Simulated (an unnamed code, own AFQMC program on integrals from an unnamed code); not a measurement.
# ScB (quintet): quantum Monte Carlo beside coupled cluster, def2-TZVP

Aim: compute ScB (quintet) with auxiliary-field quantum Monte Carlo on the same integrals as coupled cluster, and set the energies side by side.

Program: unnamed code, Gaussian basis, and an in-house AFQMC program on its integrals; all values are calculated. Level of theory: def2-TZVP, frozen cores. These are calculated values, not measurements.

The runs, in order: PBE (unrestricted); CCSD(T) on UHF; r2SCAN (unrestricted); PBE0 (unrestricted); B3LYP (unrestricted); CCSDT(Q) on UHF; wB97M-V (unrestricted); B2PLYP (unrestricted); CCSD(T) on UHF; CCSD(T) on UHF; Phaseless AFQMC, CISD trial on UHF.

14 further runs of the same task are left out: 4 that didn't finish, 10 set aside as unsound or not needed.

## Step 1: The geometry

The geometry is a PBE0/def2-TZVP stationary point (not a proven minimum) of the parent state, kept for this charge and spin.

2 atoms, charge 0, spin multiplicity 5.

Atoms are counted from 1 here; the program's logs count them from 0.

Bond lengths: Sc1–B2 2.134 Å.

## Step 2: PBE (unrestricted)

Contents of in.yaml:

```yaml
crystal:
  periodic: [false, false, false]
  atoms:
    - {symbol: Sc, position_ang: [0.000000, 0.000000, 0.000000]}
    - {symbol: B, position_ang: [0.000000, 0.000000, 2.134400]}
basis:
  gaussian: {orbitals: def2-TZVP}
magnetization: {spin_polarized: true, initial_magnetization: 4}
hamiltonian: {xc: {name: PBE}}
output: {orbitals: {seedname: orbitals}}
```

Started as:

```bash
> dft run in.yaml --threads 1 --pin off --events-out ev --progress --plain --max-ram 8192MiB --backend cpu
```

Log:

```text
Functional definition: PBE
  name "PBE"
  cite "Perdew, Burke & Ernzerhof, Phys. Rev. Lett. 77, 3865 (1996) doi:10.1103/PhysRevLett.77.3865"
  parent pbe
  parameter kappa = 0.804
  parameter beta = 0.06672455060314922
  exchange = pbe_x(kappa = kappa, mu = beta*pi^2/3)
  correlation = pbe_c(beta = beta)
617 factors; their error is unknown
mean field evaluation 1: about -21356.8105 eV, gradient 3.3e1 eV
mean field evaluation 2: about -21341.3586 eV, gradient 5.8e1 eV
mean field evaluation 4: about -21360.3820 eV, gradient 2.1e1 eV
mean field evaluation 8: about -21363.4791 eV, gradient 1.1e-1 eV
mean field evaluation 16: about -21363.4439 eV, gradient 5.6e-4 eV
mean field evaluation 32: about -21362.0706 eV, gradient 1.5e0 eV
mean field evaluation 64: about -21362.2541 eV, gradient 1.6e0 eV
mean field evaluation 96: about -21358.9337 eV, gradient 1.4e1 eV
mean field evaluation 128: about -21360.8214 eV, gradient 2.5e0 eV
mean field -21363.44385669 eV, -785.0920810710 hartree, gradient 1.3e-5 eV, S^2 6.001508; 13 other end points of the search recorded, 0 dependent functions left out
reference -21363.44389568 eV, -785.0920825040 hartree; 15, 11 occupied and 61, 65 virtual orbitals, 617 factors
Total energy: -21363.44389568 eV, -785.0920825040 hartree
```

Wall time 12 s (1 thread of AMD EPYC 7R13 (Zen 3), shared host); peak memory 1.6 GiB.

From the report: ⟨S²⟩ of the determinant 6.002 (pure quintet: 6.00).

## Step 3: CCSD(T) on UHF

Edit in.yaml of step 2 so:

```diff
@@ -8,3 +8,2 @@
 magnetization: {spin_polarized: true, initial_magnetization: 4}
-hamiltonian: {xc: {name: PBE}}
-output: {orbitals: {seedname: orbitals}}
+correlation: {method: ccsd_t, electrons: outside_noble_gas, hamiltonian_folder: ham}
```

Started as:

```bash
> dft run in.yaml --threads 1 --pin off --events-out ev --progress --plain --max-ram 24576MiB --backend cuda --devices 0, --max-vram 18GiB
```

Log, shortened:

```text
Functional definition: HF
  name "HF"
  cite "Fock, Z. Phys. 61, 126 (1930) doi:10.1007/BF01340294"
  parent pbe
[...]
635 factors; integrals over basis functions are off by at most 1.2e-3 eV
[...]
mean field -21341.43890680 eV, -784.2834140780 hartree, gradient 2.5e-6 eV, S^2 6.037648; 45 other end points of the search recorded, 0 dependent functions left out
determinant -21341.43890680 eV, -784.2834140780 hartree, with singles and doubles -21344.68212212 eV, -784.4026000427 hartree
determinant -21341.39780783 eV, -784.2819037187 hartree, with singles and doubles -21344.68139184 eV, -784.4025732056 hartree
determinant -21341.39317238 eV, -784.2817333693 hartree, with singles and doubles -21344.71391455 eV, -784.4037683930 hartree
determinant -21341.21324691 eV, -784.2751212299 hartree, with singles and doubles -21344.73451326 eV, -784.4045253817 hartree
[...]
determinant -21341.39317238 eV, -784.2817333693 hartree, with singles and doubles -21344.72608259 eV, -784.4042155602 hartree
determinant -21341.21324691 eV, -784.2751212299 hartree, with singles and doubles -21344.69866926 eV, -784.4032081391 hartree
determinant -21341.21140278 eV, -784.2750534595 hartree, with singles and doubles -21344.69303846 eV, -784.4030012107 hartree
determinant -21341.20889264 eV, -784.2749612137 hartree, with singles and doubles -21344.69964962 eV, -784.4032441666 hartree
10 core orbitals not correlated: weight in the atoms' cores, before any rotation towards them, 0.998 or more for the frozen orbitals, at most 0.001 for the correlated occupied ones
reference -21341.39317239 eV, -784.2817333693 hartree; 5, 1 occupied and 61, 65 virtual orbitals, 635 factors
second order -2.36814104 eV of doubles, -0.00000000 eV of singles
cycle   1  -3.33291061 eV  change   -4.1e-7 eV  update   3.9e-6
perturbative correction -0.26128870 eV, -0.0096021825 hartree
Total energy: -21344.98737170 eV, -784.4138177578 hartree
```

Run time: 28 s. Hardware: 1 × NVIDIA H100 80GB HBM3 with 1 thread of AMD EPYC 7R13 (Zen 3), shared host; peak host memory 1.6 GiB.

From the report: ⟨S²⟩ of the determinant 6.043 (pure quintet: 6.00); correlation -3.5942 eV; T1 0.123; largest double amplitude 0.09.

This run also writes the integrals to the folder ham.

## Step 4: r2SCAN (unrestricted)

Edit in.yaml of step 3 so:

```diff
@@ -8,2 +8,2 @@
 magnetization: {spin_polarized: true, initial_magnetization: 4}
-correlation: {method: ccsd_t, electrons: outside_noble_gas, hamiltonian_folder: ham}
+hamiltonian: {xc: {name: r2SCAN}}
```

Started as:

```bash
> dft run in.yaml --threads 1 --pin off --events-out ev --progress --plain --max-ram 8192MiB --backend cpu
```

Log, shortened:

```text
Functional definition: r2SCAN
  name "r2SCAN"
  cite "Furness, Kaplan, Ning, Perdew & Sun, J. Phys. Chem. Lett. 11, 8208 (2020) doi:10.1021/acs.jpclett.0c02405"
  cite "Furness, Kaplan, Ning, Perdew & Sun, J. Phys. Chem. Lett. 11, 9248 (2020) doi:10.1021/acs.jpclett.0c03077"
  parent r2scan
[...]
617 factors; their error is unknown
[...]
mean field -21369.11523888 eV, -785.3005005221 hartree, gradient 9.5e-6 eV, S^2 6.003379; 15 other end points of the search recorded, 0 dependent functions left out
reference -21369.11526049 eV, -785.3005013163 hartree; 15, 11 occupied and 61, 65 virtual orbitals, 617 factors
Total energy: -21369.11526049 eV, -785.3005013163 hartree
```

Run time: 34 s. Hardware: 1 thread of AMD EPYC 7R13 (Zen 3), shared host; peak memory 1.6 GiB.

From the report: ⟨S²⟩ of the determinant 6.003 (pure quintet: 6.00).

## Step 5: PBE0 (unrestricted)

Edit in.yaml of step 4 so:

```diff
@@ -8,2 +8,3 @@
 magnetization: {spin_polarized: true, initial_magnetization: 4}
-hamiltonian: {xc: {name: r2SCAN}}
+hamiltonian: {xc: {name: PBE0}}
+output: {orbitals: {seedname: orbitals}}
```

Launched as before.

Log:

```text
Functional definition: PBE0
  name "PBE0"
  cite "Adamo & Barone, J. Chem. Phys. 110, 6158 (1999) doi:10.1063/1.478522"
  cite "Perdew, Burke & Ernzerhof, Phys. Rev. Lett. 77, 3865 (1996) doi:10.1103/PhysRevLett.77.3865"
  parent pbe
  parameter a = 0.25
  parameter kappa = 0.804
  parameter beta = 0.06672455060314922
  exchange = (1 - a)*pbe_x(kappa = kappa, mu = beta*pi^2/3) + a*exact_x
  correlation = pbe_c(beta = beta)
722 factors; their error is unknown
mean field evaluation 1: about -21361.6026 eV, gradient 1.8e1 eV
mean field evaluation 2: about -21354.9385 eV, gradient 3.3e1 eV
mean field evaluation 4: about -21364.0778 eV, gradient 3.1e0 eV
mean field evaluation 8: about -21364.2396 eV, gradient 1.2e-1 eV
mean field evaluation 16: about -21364.2401 eV, gradient 4.3e-4 eV
mean field evaluation 32: about -21364.2232 eV, gradient 1.1e0 eV
mean field -21364.24008680 eV, -785.1213419877 hartree, gradient 1.5e-5 eV, S^2 6.002895; 4 other end points of the search recorded, 0 dependent functions left out
reference -21364.24011626 eV, -785.1213430706 hartree; 15, 11 occupied and 61, 65 virtual orbitals, 722 factors
Total energy: -21364.24011626 eV, -785.1213430706 hartree
```

Run time: 3.2 s. Hardware: 1 thread of AMD EPYC 7R13 (Zen 3), shared host; peak memory 1.6 GiB.

From the report: ⟨S²⟩ of the determinant 6.003 (pure quintet: 6.00).

## Step 6: B3LYP (unrestricted)

Edit in.yaml of step 5 so:

```diff
@@ -8,3 +8,2 @@
 magnetization: {spin_polarized: true, initial_magnetization: 4}
-hamiltonian: {xc: {name: PBE0}}
-output: {orbitals: {seedname: orbitals}}
+hamiltonian: {xc: {name: B3LYP}}
```

Launched as before.

Log, shortened:

```text
Functional definition: B3LYP
  name "B3LYP"
  cite "Stephens, Devlin, Chabalowski & Frisch, J. Phys. Chem. 98, 11623 (1994) doi:10.1021/j100096a001"
  cite "Becke, Phys. Rev. A 38, 3098 (1988) doi:10.1103/PhysRevA.38.3098"
  cite "Lee, Yang & Parr, Phys. Rev. B 37, 785 (1988) doi:10.1103/PhysRevB.37.785"
  cite "Vosko, Wilk & Nusair, Can. J. Phys. 58, 1200 (1980) doi:10.1139/p80-159"
[...]
722 factors; their error is unknown
[...]
mean field -21370.86845912 eV, -785.3649301777 hartree, gradient 6.9e-6 eV, S^2 6.002524; 4 other end points of the search recorded, 0 dependent functions left out
reference -21370.86863597 eV, -785.3649366769 hartree; 15, 11 occupied and 61, 65 virtual orbitals, 722 factors
Total energy: -21370.86863597 eV, -785.3649366769 hartree
```

It took 3 s on 1 thread of AMD EPYC 7R13 (Zen 3), shared host; peak memory 1.6 GiB.

From the report: ⟨S²⟩ of the determinant 6.003 (pure quintet: 6.00).

## Step 7: CCSDT(Q) on UHF

Edit in.yaml of step 6 so:

```diff
@@ -8,2 +8,2 @@
 magnetization: {spin_polarized: true, initial_magnetization: 4}
-hamiltonian: {xc: {name: B3LYP}}
+correlation: {method: ccsdt_q, electrons: outside_noble_gas}
```

Started as:

```bash
> dft run in.yaml --threads 1 --pin off --events-out ev --progress --plain --max-ram 24576MiB --backend cuda --devices 0, --max-vram 18GiB
```

Log, shortened:

```text
Functional definition: HF
  name "HF"
  cite "Fock, Z. Phys. 61, 126 (1930) doi:10.1007/BF01340294"
  parent pbe
[...]
1127 factors; integrals over basis functions are off by at most 1.8e-7 eV
[...]
mean field -21341.43891114 eV, -784.2834142377 hartree, gradient 2.6e-6 eV, S^2 6.037648; 46 other end points of the search recorded, 0 dependent functions left out
determinant -21341.43891114 eV, -784.2834142377 hartree, with singles and doubles -21344.68147039 eV, -784.4025760921 hartree
determinant -21341.39781242 eV, -784.2819038874 hartree, with singles and doubles -21344.68117169 eV, -784.4025651150 hartree
determinant -21341.39317685 eV, -784.2817335334 hartree, with singles and doubles -21344.70754446 eV, -784.4035342964 hartree
determinant -21341.21325183 eV, -784.2751214108 hartree, with singles and doubles -21344.73444803 eV, -784.4045229843 hartree
[...]
determinant -21341.21325183 eV, -784.2751214108 hartree, with singles and doubles -21344.69867081 eV, -784.4032081958 hartree
determinant -21341.21140783 eV, -784.2750536449 hartree, with singles and doubles -21344.69304018 eV, -784.4030012741 hartree
determinant -21341.20889746 eV, -784.2749613906 hartree, with singles and doubles -21344.69965123 eV, -784.4032442255 hartree
10 core orbitals not correlated: weight in the atoms' cores, before any rotation towards them, 0.998 or more for the frozen orbitals, at most 0.001 for the correlated occupied ones
reference -21341.39317685 eV, -784.2817335334 hartree; 5, 1 occupied and 61, 65 virtual orbitals, 1127 factors
second order -2.36813928 eV of doubles, -0.00000000 eV of singles
cycle   1  -2.74276965 eV  change   -3.7e-1 eV  update   1.0e-1
[...]
cycle  26  -3.69188916 eV  change    1.2e-7 eV  update   2.4e-7
perturbative correction -0.03796853 eV, -0.0013953176 hartree
Total energy: -21345.12303454 eV, -784.4188032753 hartree
```

Run time: 28 s. Hardware: 1 × NVIDIA H100 80GB HBM3 with 1 thread of AMD EPYC 7R13 (Zen 3), shared host; peak host memory 1.6 GiB.

From the report: ⟨S²⟩ of the determinant 6.043 (pure quintet: 6.00); correlation -3.7299 eV; T1 0.148; largest double amplitude 0.12.

[end of part 1 of 2]
